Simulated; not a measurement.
# TaCuN2: other elements on the same sites, part 3 of 4

Aim: put other elements on the sites of TaCuN2 (N → C; Cu → Ni), relax each crystal within the symmetry of the start, and see how size, gap and stability follow.

DFT r2SCAN, scalar-relativistic, plane waves, PAW. The steps go on from the part before.

## 6. The relaxation (TaCuC2)

Input file input.yaml:

```yaml
crystal:
  lattice:
    - [1.6156797382, 0.9328131318, 5.8765166377]
    - [-1.6156797382, 0.9328131318, 5.8765166377]
    - [0.0, -1.8656262635, 5.8765166377]
  atoms:
    - { symbol: Ta, position: [0.5, 0.5, 0.5] }
    - { symbol: Cu, position: [0.0, 0.0, 0.0] }
    - { symbol: C, position: [0.1046788757, 0.1046788757, 0.1046788757] }
    - { symbol: C, position: [0.8953211243, 0.8953211243, 0.8953211243] }
basis:
  ecutwfc: 500
kpoints:
  mp_grid: { grid: [18, 18, 18] }
hamiltonian:
  xc: r2scan
scf:
  occupations: { method: gaussian, width: 0.1 }
output:
  forces: true
  stress: true
  eigenvalues: true
relax:
  adjacent_minimum: "off"
  f_tol: 0.01
  max_steps: 60
  cell: { stress_tol: 0.1 }
```

On the command line:

```
$ dft run input.yaml --threads 1 --pin off --max-ram 2560MiB --backend cpu --events-out ev --progress --plain --runs-dir out
```

Log:

```text
Warning: RAYON_NUM_THREADS=1 ignored (pool sized by the plan → 1); use --threads N
basis.fft_grid_basis auto: the FFT boxes are laid along the combinations [[1, 0, -1], [0, 1, -1], [0, 0, 1]] of the cell's own vectors, 3.231, 3.231 and 6.166 Å long. The dense box has 24×24×45 points. Along the cell's own vectors, as sized, it would have 45×45×45, 3.52 times as many. Of the 12 symmetry operations that the crystal satisfies within crystal.symmetry.tolerance (time reversal apart; of a slab, those that keep its plane) the dense box along the cell's own vectors carries 12, and the one as laid loses 8 of those. basis.fft_grid_basis: typed keeps the cell's own vectors: state it where this run's energies or levels are differenced outside the engine with another run's, or held beside a run that keeps those vectors.
Engine: dft, aarch64-unknown-linux-gnu
Pseudopotentials: kind: paw
Pseudopotential: Ta, paw, valence charge 13, recommended cutoff 500 eV (meta_gga), Ta.paw
Pseudopotential: Cu, paw, valence charge 19, recommended cutoff 500 eV (meta_gga), Cu.paw
Pseudopotential: C, paw, valence charge 4, recommended cutoff 500 eV (meta_gga), C.paw
Functional definition: r2SCAN
  parameter k0 = 0.174
  parameter k1 = 0.065
  parameter a1 = 4.9479
  exchange = r2scan_x(k0 = k0, k1 = k1, a1 = a1)
  correlation = r2scan_c
Crystal: 4 atoms, lattice volume = 53.140 Å³
Basis set: ecut = 500 eV, 1323 PW (Γ), FFT grids on a1−a3, a2−a3, a3, exchange–correlation on 96×96×180 points (64 copies of the dense FFT grid, shifted against one another)
Bands: 24, of which v1, the nominal top of the filled ones, is band 20 counted from 1 (19 counted from 0)
Symmetry: 12 space group operations
Space group: R-3m (ITA 166), of the structure as read, at distance tolerance 3.8e-5 Å
k-points: 580 of 5832
Non-local potential: Ta, projectors of the file, l = 0: 3, l = 1: 2, l = 2: 2, l = 3: 1
Non-local potential: Cu, projectors of the file, l = 0: 3, l = 1: 2, l = 2: 3, l = 3: 1
Non-local potential: C, projectors of the file, l = 0: 2, l = 1: 2, l = 2: 1
PAW form: soft (Blöchl's): semilocal exchange-correlation on the pseudo side does not see the compensation charge
PAW frozen core: Ta, regenerated for the run's functional (the file was generated under x = pbe(κ = 0.804, μ = 0.2195149727645171), c = pbe(β = 0.06672455060314922))
PAW frozen core: Cu, regenerated for the run's functional (the file was generated under x = pbe(κ = 0.804, μ = 0.2195149727645171), c = pbe(β = 0.06672455060314922))
PAW frozen core: C, regenerated for the run's functional (the file was generated under x = pbe(κ = 0.804, μ = 0.2195149727645171), c = pbe(β = 0.06672455060314922))
PAW one-centre angular grid: Ta, 590 points (default); XC on 160 Gauss nodes
PAW one-centre angular grid: Cu, 590 points (default); XC on 160 Gauss nodes
PAW one-centre angular grid: C, 302 points (default); XC on 239 of its mesh's 2573 points in the sphere
Initial density: superposition of atomic densities (neutral atoms: chi_scale 0, normalization atom), corrected by the library's trained network
Initial wavefunctions: pseudopotential atomic-orbital guess
Functional: x = r2scan, c = r2scan; τ floored in thin density (d = 2e-4 eV/Å³)
SCF iter   1: F=—  HF=-17075.678918 eV  |F-HF|=—  |Δ(HF+E_count)|=         —  Δρ=2.39e-2  dr2=2.17e-1  dr2_τ=1.95e-1  ethr=1.77e-3  ⟨swp⟩=5.3  Hψ=57722  notcnv=0
preconditioner: auto → Kerker (q_TF=auto, 2.602 Å⁻¹)  [metal: Δε(μ)=0.001 eV  Ē_g=7.121 eV  σ=0.100 eV  W_gap=0.01  n_scr=16 (ndim 8)  ℏωp=25.0 eV  f_vac=0.000  D(μ)=2.55/eV (n_scr^D=28)]
SCF iter   2: F=—  HF=-17075.730438 eV  |F-HF|=—  |Δ(HF+E_count)|=   5.15e-2  Δρ=2.21e-2  dr2=1.71e-1  dr2_τ=3.02e-3  ethr=5.43e-4  ⟨swp⟩=2.1  Hψ=27179  notcnv=0  defer=40
SCF iter   3: F=—  HF=-17075.698180 eV  |F-HF|=—  |Δ(HF+E_count)|=   3.23e-2  Δρ=5.34e-3  dr2=1.43e-2  dr2_τ=4.11e-4  ethr=4.28e-4  ⟨swp⟩=2.0  Hψ=21416  notcnv=0  defer=40
SCF iter   4: F=—  HF=-17075.696890 eV  |F-HF|=—  |Δ(HF+E_count)|=   1.29e-3  Δρ=1.84e-3  dr2=1.62e-3  dr2_τ=9.93e-5  ethr=3.57e-5  ⟨swp⟩=1.4  Hψ=20547  notcnv=0  defer=39
SCF iter   5: F=—  HF=-17075.697121 eV  |F-HF|=—  |Δ(HF+E_count)|=   2.31e-4  Δρ=1.62e-3  dr2=1.07e-3  dr2_τ=1.48e-5  ethr=4.06e-6  ⟨swp⟩=2.4  Hψ=20437  notcnv=0  defer=39
SCF iter   6: F=—  HF=-17075.697082 eV  |F-HF|=—  |Δ(HF+E_count)|=   3.95e-5  Δρ=4.11e-4  dr2=6.30e-5  dr2_τ=8.34e-6  ethr=2.69e-6  ⟨swp⟩=2.3  Hψ=20367  notcnv=0  defer=39
SCF iter   7: F=—  HF=-17075.697073 eV  |F-HF|=—  |Δ(HF+E_count)|=   9.37e-6  Δρ=1.50e-4  dr2=8.74e-6  dr2_τ=1.34e-7  ethr=1.57e-7  ⟨swp⟩=2.3  Hψ=22588  notcnv=0  defer=39
SCF iter   8: F=—  HF=-17075.697076 eV  |F-HF|=—  |Δ(HF+E_count)|=   3.18e-6  Δρ=3.44e-5  dr2=9.78e-7  dr2_τ=1.48e-8  ethr=2.19e-8  ⟨swp⟩=2.4  Hψ=20292  notcnv=0  defer=39
SCF iter   9: F=—  HF=-17075.697076 eV  |F-HF|=—  |Δ(HF+E_count)|=   2.92e-7  Δρ=1.62e-5  dr2=3.65e-7  dr2_τ=3.53e-9  ethr=2.44e-9  ⟨swp⟩=2.5  Hψ=20180  notcnv=0  defer=39
SCF iter  10: F=-17075.697076 eV  HF=-17075.697076 eV  |F-HF|=1.21e-8  |Δ(HF+E_count)|=   2.34e-8  Δρ=2.55e-6  dr2=1.38e-8  dr2_τ=2.46e-10  ethr=2.50e-10  ⟨swp⟩=3.7  Hψ=53984  notcnv=0
SCF 1 converged in 10 iterations: F = -17075.697076 eV  dr2 = 1.38e-8
relax step   1: F+E_penalty+E_count = -17075.69707608 eV  Δ(F+E_penalty+E_count) = +0.000e0 eV  max|allowed force component| = 5.202e-2 eV/Å  Δτ_max = 0.0000 Å  P = -0.066 GPa  Ω = 53.140 Å³  (10 SCF iters, dr2 threshold 1.00e-7 eV, accepted)
Crystal: 4 atoms, lattice volume = 53.324 Å³
Basis set: ecut = 500 eV, 1329 PW (Γ), FFT grids on a1−a3, a2−a3, a3, exchange–correlation on 96×96×180 points (64 copies of the dense FFT grid, shifted against one another)
Initial density: handed on by an earlier stage of this run
Initial wavefunctions: those handed on with the density
iter 1 solved again at ethr=1.39e-6 eV; its pass at ethr=3.10e-3 eV (dr2=5.54e-4 eV) is discarded
SCF iter   1: F=—  HF=-17075.696653 eV  |F-HF|=—  |Δ(HF+E_count)|=         —  Δρ=1.42e-3  dr2=5.15e-4  dr2_τ=2.53e-3  ethr=1.39e-6  ⟨swp⟩=2.0  Hψ=84145  notcnv=0
preconditioner: auto → Kerker (q_TF=auto, 2.601 Å⁻¹)  [metal: Δε(μ)=0.000 eV  Ē_g=6.979 eV  σ=0.100 eV  W_gap=0.00  n_scr=16 (ndim 8)  ℏωp=24.9 eV  f_vac=0.000  D(μ)=2.56/eV (n_scr^D=28)]
SCF iter   2: F=—  HF=-17075.698576 eV  |F-HF|=—  |Δ(HF+E_count)|=   1.92e-3  Δρ=1.12e-3  dr2=4.70e-4  dr2_τ=7.75e-6  ethr=1.29e-6  ⟨swp⟩=2.2  Hψ=25646  notcnv=0
SCF iter   3: F=—  HF=-17075.698521 eV  |F-HF|=—  |Δ(HF+E_count)|=   5.44e-5  Δρ=5.68e-4  dr2=8.86e-5  dr2_τ=5.08e-6  ethr=1.17e-6  ⟨swp⟩=2.0  Hψ=18704  notcnv=0
SCF iter   4: F=—  HF=-17075.698553 eV  |F-HF|=—  |Δ(HF+E_count)|=   3.21e-5  Δρ=2.32e-4  dr2=2.06e-5  dr2_τ=1.67e-6  ethr=2.22e-7  ⟨swp⟩=2.2  Hψ=20347  notcnv=0
SCF iter   5: F=—  HF=-17075.698563 eV  |F-HF|=—  |Δ(HF+E_count)|=   1.02e-5  Δρ=1.02e-4  dr2=6.85e-6  dr2_τ=7.43e-8  ethr=5.16e-8  ⟨swp⟩=2.0  Hψ=20711  notcnv=0
SCF iter   6: F=-17075.698563 eV  HF=-17075.698563 eV  |F-HF|=2.72e-8  |Δ(HF+E_count)|=   9.42e-8  Δρ=1.75e-5  dr2=1.87e-7  dr2_τ=8.15e-9  ethr=1.00e-9  ⟨swp⟩=3.8  Hψ=56602  notcnv=0
SCF 2 converged in 6 iterations: F = -17075.698563 eV  dr2 = 1.87e-7
relax step   2: F+E_penalty+E_count = -17075.69856341 eV  Δ(F+E_penalty+E_count) = -1.487e-3 eV  max|allowed force component| = 1.265e-3 eV/Å  Δτ_max = 0.0091 Å  P = -0.258 GPa  Ω = 53.324 Å³  energy of the carried Pulay correction = -6.675e-5 eV  (6 SCF iters, dr2 threshold 4.00e-7 eV, accepted)
Crystal: 4 atoms, lattice volume = 53.241 Å³
iter 1 solved again at ethr=9.75e-7 eV; its pass at ethr=3.10e-3 eV (dr2=3.90e-4 eV) is discarded
SCF iter   1: F=—  HF=-17075.698591 eV  |F-HF|=—  |Δ(HF+E_count)|=         —  Δρ=7.44e-4  dr2=3.83e-4  dr2_τ=7.84e-5  ethr=9.75e-7  ⟨swp⟩=1.0  Hψ=66403  notcnv=0
preconditioner: auto → Kerker (q_TF=auto, 2.601 Å⁻¹)  [metal: Δε(μ)=0.002 eV  Ē_g=6.980 eV  σ=0.100 eV  W_gap=0.01  n_scr=16 (ndim 8)  ℏωp=24.9 eV  f_vac=0.000  D(μ)=2.56/eV (n_scr^D=28)]
SCF iter   2: F=—  HF=-17075.698693 eV  |F-HF|=—  |Δ(HF+E_count)|=   1.02e-4  Δρ=8.37e-4  dr2=1.97e-4  dr2_τ=2.64e-6  ethr=9.59e-7  ⟨swp⟩=2.0  Hψ=19587  notcnv=0
SCF iter   3: F=—  HF=-17075.698649 eV  |F-HF|=—  |Δ(HF+E_count)|=   4.41e-5  Δρ=1.80e-4  dr2=3.28e-5  dr2_τ=2.46e-7  ethr=4.94e-7  ⟨swp⟩=2.0  Hψ=18288  notcnv=0
SCF iter   4: F=—  HF=-17075.698644 eV  |F-HF|=—  |Δ(HF+E_count)|=   5.09e-6  Δρ=1.37e-4  dr2=8.00e-6  dr2_τ=7.57e-7  ethr=8.19e-8  ⟨swp⟩=2.0  Hψ=20896  notcnv=0
SCF iter   5: F=—  HF=-17075.698644 eV  |F-HF|=—  |Δ(HF+E_count)|=   6.56e-7  Δρ=3.66e-5  dr2=1.74e-6  dr2_τ=1.94e-7  ethr=2.00e-8  ⟨swp⟩=2.0  Hψ=19989  notcnv=0
SCF iter   6: F=—  HF=-17075.698643 eV  |F-HF|=—  |Δ(HF+E_count)|=   2.71e-7  Δρ=2.18e-5  dr2=4.69e-7  dr2_τ=1.06e-8  ethr=4.36e-9  ⟨swp⟩=2.2  Hψ=18504  notcnv=0
SCF iter   7: F=-17075.698643 eV  HF=-17075.698643 eV  |F-HF|=4.76e-8  |Δ(HF+E_count)|=   3.34e-8  Δρ=1.49e-5  dr2=8.22e-8  dr2_τ=4.29e-9  ethr=6.58e-10  ⟨swp⟩=5.1  Hψ=51761  notcnv=0
SCF 3 converged in 7 iterations: F = -17075.698643 eV  dr2 = 8.22e-8
relax step   3: F+E_penalty+E_count = -17075.69864329 eV  Δ(F+E_penalty+E_count) = -7.988e-5 eV  max|allowed force component| = 1.701e-2 eV/Å  Δτ_max = 0.0002 Å  P = +0.036 GPa  Ω = 53.241 Å³  energy of the carried Pulay correction = -3.651e-5 eV  (7 SCF iters, dr2 threshold 2.63e-7 eV, accepted)
Crystal: 4 atoms, lattice volume = 53.251 Å³
iter 1 solved again at ethr=1.34e-8 eV; its pass at ethr=3.10e-3 eV (dr2=5.37e-6 eV) is discarded
SCF iter   1: F=—  HF=-17075.698650 eV  |F-HF|=—  |Δ(HF+E_count)|=         —  Δρ=6.05e-5  dr2=5.53e-6  dr2_τ=3.98e-6  ethr=1.34e-8  ⟨swp⟩=2.2  Hψ=75761  notcnv=0
preconditioner: auto → Kerker (q_TF=auto, 2.601 Å⁻¹)  [metal: Δε(μ)=0.002 eV  Ē_g=6.985 eV  σ=0.100 eV  W_gap=0.01  n_scr=16 (ndim 8)  ℏωp=24.9 eV  f_vac=0.000  D(μ)=2.57/eV (n_scr^D=28)]
SCF iter   2: F=—  HF=-17075.698651 eV  |F-HF|=—  |Δ(HF+E_count)|=   1.61e-6  Δρ=5.32e-5  dr2=1.99e-6  dr2_τ=2.26e-8  ethr=1.34e-8  ⟨swp⟩=2.1  Hψ=20622  notcnv=0
SCF iter   3: F=—  HF=-17075.698652 eV  |F-HF|=—  |Δ(HF+E_count)|=   5.98e-7  Δρ=1.20e-4  dr2=6.25e-6  dr2_τ=4.11e-8  ethr=4.98e-9  ⟨swp⟩=2.2  Hψ=25638  notcnv=0  recentre
SCF iter   4: F=—  HF=-17075.698651 eV  |F-HF|=—  |Δ(HF+E_count)|=   1.02e-6  Δρ=1.65e-5  dr2=1.19e-7  dr2_τ=1.87e-8  ethr=4.98e-9  ⟨swp⟩=2.0  Hψ=23757  notcnv=0
SCF iter   5: F=—  HF=-17075.698651 eV  |F-HF|=—  |Δ(HF+E_count)|=   8.29e-9  Δρ=6.42e-6  dr2=2.52e-8  dr2_τ=3.74e-10  ethr=2.98e-10  ⟨swp⟩=2.2  Hψ=20148  notcnv=0
SCF iter   6: F=-17075.698651 eV  HF=-17075.698651 eV  |F-HF|=7.66e-9  |Δ(HF+E_count)|=  1.64e-10  Δρ=4.02e-6  dr2=1.01e-8  dr2_τ=1.53e-10  ethr=4.52e-11  ⟨swp⟩=4.8  Hψ=47404  notcnv=0
SCF 4 converged in 6 iterations: F = -17075.698651 eV  dr2 = 1.01e-8
relax step   4: F+E_penalty+E_count = -17075.69865069 eV  Δ(F+E_penalty+E_count) = -7.402e-6 eV  max|allowed force component| = 4.942e-3 eV/Å  Δτ_max = 0.0004 Å  P = -0.007 GPa  Ω = 53.251 Å³  energy of the carried Pulay correction = -4.024e-5 eV  (6 SCF iters, dr2 threshold 1.81e-8 eV, accepted)
Initial wavefunctions: pseudopotential atomic-orbital guess (no wavefunctions were taken with the density)
iter 1 solved again at ethr=1.27e-7 eV; its pass at ethr=3.10e-3 eV (dr2=5.08e-5 eV) is discarded
SCF iter   1: F=—  HF=-17075.698644 eV  |F-HF|=—  |Δ(HF+E_count)|=         —  Δρ=8.72e-5  dr2=1.02e-7  dr2_τ=8.93e-8  ethr=1.27e-7  ⟨swp⟩=3.7  Hψ=91865  notcnv=0
preconditioner: auto → Kerker (q_TF=auto, 2.601 Å⁻¹)  [metal: Δε(μ)=0.002 eV  Ē_g=6.984 eV  σ=0.100 eV  W_gap=0.01  n_scr=16 (ndim 8)  ℏωp=24.9 eV  f_vac=0.000  D(μ)=2.57/eV (n_scr^D=28)]
SCF iter   2: F=—  HF=-17075.698672 eV  |F-HF|=—  |Δ(HF+E_count)|=   2.85e-5  Δρ=4.42e-5  dr2=2.35e-8  dr2_τ=3.88e-7  ethr=2.55e-10  ⟨swp⟩=3.3  Hψ=27005  notcnv=0
SCF iter   3: F=—  HF=-17075.698682 eV  |F-HF|=—  |Δ(HF+E_count)|=   9.94e-6  Δρ=7.48e-6  dr2=1.95e-8  dr2_τ=2.58e-9  ethr=5.87e-11  ⟨swp⟩=2.3  Hψ=21325  notcnv=0
SCF iter   4: F=—  HF=-17075.698682 eV  |F-HF|=—  |Δ(HF+E_count)|=   5.58e-8  Δρ=2.46e-6  dr2=1.74e-9  dr2_τ=1.22e-10  ethr=4.88e-11  ⟨swp⟩=2.0  Hψ=19527  notcnv=0
SCF iter   5: F=—  HF=-17075.698682 eV  |F-HF|=—  |Δ(HF+E_count)|=   2.10e-9  Δρ=7.71e-7  dr2=2.04e-10  dr2_τ=1.05e-11  ethr=4.34e-12  ⟨swp⟩=2.0  Hψ=18941  notcnv=0
SCF iter   6: F=-17075.698682 eV  HF=-17075.698682 eV  |F-HF|=7.64e-11  |Δ(HF+E_count)|=  5.35e-10  Δρ=4.44e-7  dr2=7.46e-11  dr2_τ=5.93e-12  ethr=1.00e-12  ⟨swp⟩=5.0  Hψ=49391  notcnv=0
SCF 5 converged in 6 iterations: F = -17075.698682 eV  dr2 = 7.46e-11
relax step   5: F+E_penalty+E_count = -17075.69868217 eV  Δ(F+E_penalty+E_count) = -3.148e-5 eV  max|allowed force component| = 4.937e-3 eV/Å  Δτ_max = 0.0000 Å  P = -0.007 GPa  Ω = 53.251 Å³  stress off target by 3.58e-2 GPa  SCF on the basis re-selected at this cell (its energy is not comparable with the rows above)  (6 SCF iters)
basis re-selected at this cell: Δ(F+E_penalty+E_count) = -3.148e-5 eV, ΔP = -0.000 GPa vs the last step (what re-selecting the basis moved, of the pressure what is left beyond the Pulay correction that the steps carried, after the strain that the cell walked since its last selection, with what the two solves' SCF thresholds leave and, on support functions, any second-order correction that the steps lacked; it is no measure of the basis error at this ecutwfc). This SCF's stress stands 3.58e-2 GPa from its target on what of the cell is left free (relax.cell.stress_tol is 1.00e-1 GPa) and its largest allowed force component is 4.94e-3 eV/Å (relax.f_tol is 1.00e-2 eV/Å): within both
SCF converged after 6 iterations
Free energy (F): -17075.698682 eV
Harris-Foulkes:  -17075.698682 eV  (|F-HF|=7.64e-11)
Internal energy: -17075.685853 eV  (E = F + TS)
E sigma→0 (E₀):  -17075.692268 eV
Entropy (-TS):   -0.012829 eV (-3.207 meV/atom)
Fermi energy:    11.476959 eV
--- Per-component energies (eV) ---
  E_band       = -660.867867
  E_kinetic    = 836.232533
  E_local      = -6131.814422  (includes V_loc(G=0)·N_el)
  E_nonlocal   = 462.733394
  E_hartree    = 2618.990700
  E_xc         = -380.123991
  E_vxc        = -472.770441  (∫ρ·V_xc dr)
  E_paw        = -10299.734044  (= ΣΔE_a)
  E_vpaw       = -619.816953  (= ΣTr[D̂ρ^β])
  E_aug_tail   = 0.000219  (compensation charges beyond the density's cutoff)
  E_vtau       = 26.585716  (kinetic-family band-sum trace: ∫τ·v_τ [+ j·A + Jᵃ·Aᵃ] dr)
  E_ewald      = -4180.863306
  E_core_change = -1.106936  (= ΣΔE_core)
  E_smearing   = -0.012829  (= −TS)
  E_closure    = 0.000000  (closes the sum)
  Σ components = -17075.698682   (vs F -17075.698682, Δ=0.00e0)
--- Forces (eV/Å), atoms counted from 1 ---
  atom   1  Ta    -0.00000000     0.00000000     0.00000000
  atom   2  Cu     0.00000000     0.00000000    -0.00000000
  atom   3  C     -0.00000000    -0.00000000    -0.00493672
  atom   4  C      0.00000000     0.00000000     0.00493672
  max |Σ_I F_I| component: 8.67e-19 eV/Å
--- Stress (GPa, compression-positive) ---
        0.007252       0.000000       0.000000
        0.000000       0.007252      -0.000000
        0.000000      -0.000000      -0.035817
  P = ⅓ Tr σ = -0.0071 GPa (-0.071 kbar)
--- Band table (eV; the first three rows and the last of 580) ---
  k-point 0: bands = ["-104.8733", "-60.9994", "-60.5363", "-60.5363", "-58.1630", "-24.1311", "-23.8540", "-23.8540", "-1.9281", "1.6945", "4.7728", "7.2169", "7.2169", "7.8980", "9.0358", "9.0358", "9.2710", "9.2710", "11.3190", "12.6959", "12.6959", "13.5436", "13.5436", "14.0316"]
  k-point 1: bands = ["-104.8733", "-60.9993", "-60.5364", "-60.5363", "-58.1623", "-24.1288", "-23.8684", "-23.8572", "-1.8625", "1.6613", "4.8301", "7.1631", "7.2517", "7.9167", "9.0288", "9.0459", "9.2414", "9.2797", "11.4455", "12.2707", "12.3792", "13.7823", "13.8944", "14.0980"]
  k-point 2: bands = ["-104.8733", "-60.9993", "-60.5367", "-60.5364", "-58.1602", "-24.1223", "-23.9098", "-23.8665", "-1.6706", "1.5657", "4.9972", "7.0340", "7.3496", "7.9704", "9.0075", "9.0746", "9.1725", "9.3026", "11.4894", "11.7837", "11.8994", "13.9545", "14.3480", "14.4749"]
  k-point 579: bands = ["-104.8733", "-60.9994", "-60.5363", "-60.5363", "-58.1630", "-24.1314", "-23.8540", "-23.8540", "-1.6320", "0.7157", "6.6526", "7.5971", "7.5971", "7.8882", "8.5092", "8.5092", "8.9902", "9.0423", "9.0423", "13.4607", "13.4607", "13.4962", "13.4962", "15.7978"]
--- Relaxed structure (4 steps of the walk, 4 accepted, 1 SCFs on fresh bases) ---
  F+E_penalty+E_count = -17075.69868217 eV   max|allowed force component| = 4.937e-3 eV/Å   (the final SCF, on the basis selected at the relaxed cell)
  cell:  # Å, volume = 53.2511 Å³
    - [1.62190209877229, 0.9364056133419749, 5.843706588792428]
    - [-1.62190209877229, 0.9364056133419749, 5.843706588792428]
    - [-6.020742701923109e-34, -1.872811226634228, 5.843706588800395]
  atoms:
    - { symbol: Ta, position: [0.49999999999999994, 0.49999999999999994, 0.5000000000000001] }
    - { symbol: Cu, position: [4.766183412568639e-20, 4.766183412568642e-20, 4.766183412697701e-20] }
    - { symbol: C, position: [0.10518877844652579, 0.10518877844652579, 0.1051887784465258] }
    - { symbol: C, position: [0.8948112215534741, 0.8948112215534741, 0.8948112215534744] }
```

Run time: 6.9 min. Hardware: 1 thread of Arm Neoverse V2, shared host; peak memory 1 GiB.

Relaxation path:

| step | E - E(step 1) (eV/cell) | largest force component (eV/Å) | pressure (GPa) | volume (Å³) |
| --- | --- | --- | --- | --- |
| 1 | 0.0000 | 0.0520 | -0.07 | 53.14 |
| 2 | -0.0015 | 0.0013 | -0.26 | 53.32 |
| 3 | -0.0016 | 0.0170 | 0.04 | 53.24 |
| 4 | -0.0016 | 0.0049 | -0.01 | 53.25 |
| 5 | -0.0016 | 0.0049 | -0.01 | 53.25 |

Step 1 is the start. Step 5 repeats the geometry before it on a plane-wave basis chosen anew for that cell, so its energy need not be comparable with the rows above.

Lengths and angles in the start's conventional setting:

|  | before | after | change |
| --- | --- | --- | --- |
| a (Å) | 3.231 | 3.244 | +0.4 % |
| b (Å) | 3.231 | 3.244 | +0.4 % |
| c (Å) | 17.630 | 17.531 | -0.6 % |
| volume (Å³/atom) | 13.28 | 13.31 | +0.2 % |
| shortest distance (Å) | 1.845 | 1.844 | -0.1 % |
| space group (0.01 Å) | R-3m | R-3m | same |

The run keeps the 12 symmetry operations of the start, so it could not have lowered the symmetry.

## 7. The substitution Cu → Ni

TaNiN2 starts from the relaxed positions of TaCuN2, with all lengths scaled by 0.988, a guess from tabulated radii. Atoms that may carry a moment start with parallel spins.

## 8. Probe: one point at the start (TaNiN2)

Input file input.yaml:

```yaml
crystal:
  lattice:
    - [1.5511009219, 0.8955285348, 5.7277899819]
    - [-1.5511009219, 0.8955285348, 5.7277899819]
    - [0.0, -1.7910570696, 5.727789982]
  atoms:
    - { symbol: Ta, position: [0.5, 0.5, 0.5] }
    - { symbol: Ni, position: [0.0, 0.0, 0.0], spin: 2.0 }
    - { symbol: "N", position: [0.1061129121, 0.1061129121, 0.1061129121] }
    - { symbol: "N", position: [0.8938870879, 0.8938870879, 0.8938870879] }
basis:
  ecutwfc: 500
kpoints:
  mp_grid: { grid: [6, 6, 6] }
hamiltonian:
  xc: r2scan
scf:
  occupations: { method: gaussian, width: 0.1 }
  lower_state_search: "off"
output:
  forces: true
  stress: true
  eigenvalues: true
  populations: true
magnetization:
  spin_polarized: true
```

On the command line:

```
$ dft run input.yaml --threads 1 --pin off --max-ram 2560MiB --backend cpu --events-out ev --progress --plain --runs-dir out
```

Log (excerpt; [...] marks lines left out):

```text
Warning: RAYON_NUM_THREADS=1 ignored (pool sized by the plan → 1); use --threads N
[...]
[... 2 set-up lines as earlier in the session ...]
Pseudopotential: Ni, paw, valence charge 18, recommended cutoff 500 eV (meta_gga), Ni.paw
[... 2 set-up lines as earlier in the session ...]
[...]
Crystal: 4 atoms, lattice volume = 47.737 Å³
[...]
        5.733343       0.000000       0.000000
        0.000000       5.733343       0.000000
        0.000000       0.000000       8.298020
  P = ⅓ Tr σ = 6.5882 GPa (65.882 kbar)
--- Band table (eV; the first three rows and the last of 64) ---
[... band rows left out ...]
[...]
--- Löwdin populations: 4 sites ---
  site symbol       q [e]    m [muB]
     0     Ta     11.6436    -0.0392
     1     Ni     17.3883     0.9262
     2      N      5.8848     0.0626
     3      N      5.8848     0.0626
  spilling = 0.004843 (of n_electrons = 41.000000)
```

It took 28 s on 1 thread of Arm Neoverse V2, shared host; peak memory 0.48 GiB.

By site:

| atom | moment in the atom's sphere (μB) | Löwdin electrons |
| --- | --- | --- |
| Ta1 | -0.01 | 11.64 |
| Ni2 | 0.90 | 17.39 |
| N3 | 0.04 | 5.88 |
| N4 | 0.04 | 5.88 |

The Löwdin counts miss 0.20 of the 41 electrons, which the atomic orbitals do not span, so they are no charges.

Read-out: pressure 6.6 GPa, largest force 0.37 eV/Å, gap on this mesh none (metal). The gap decides the next run's mesh: 18×18×18 points.

(Continued in part 4 of 4.)
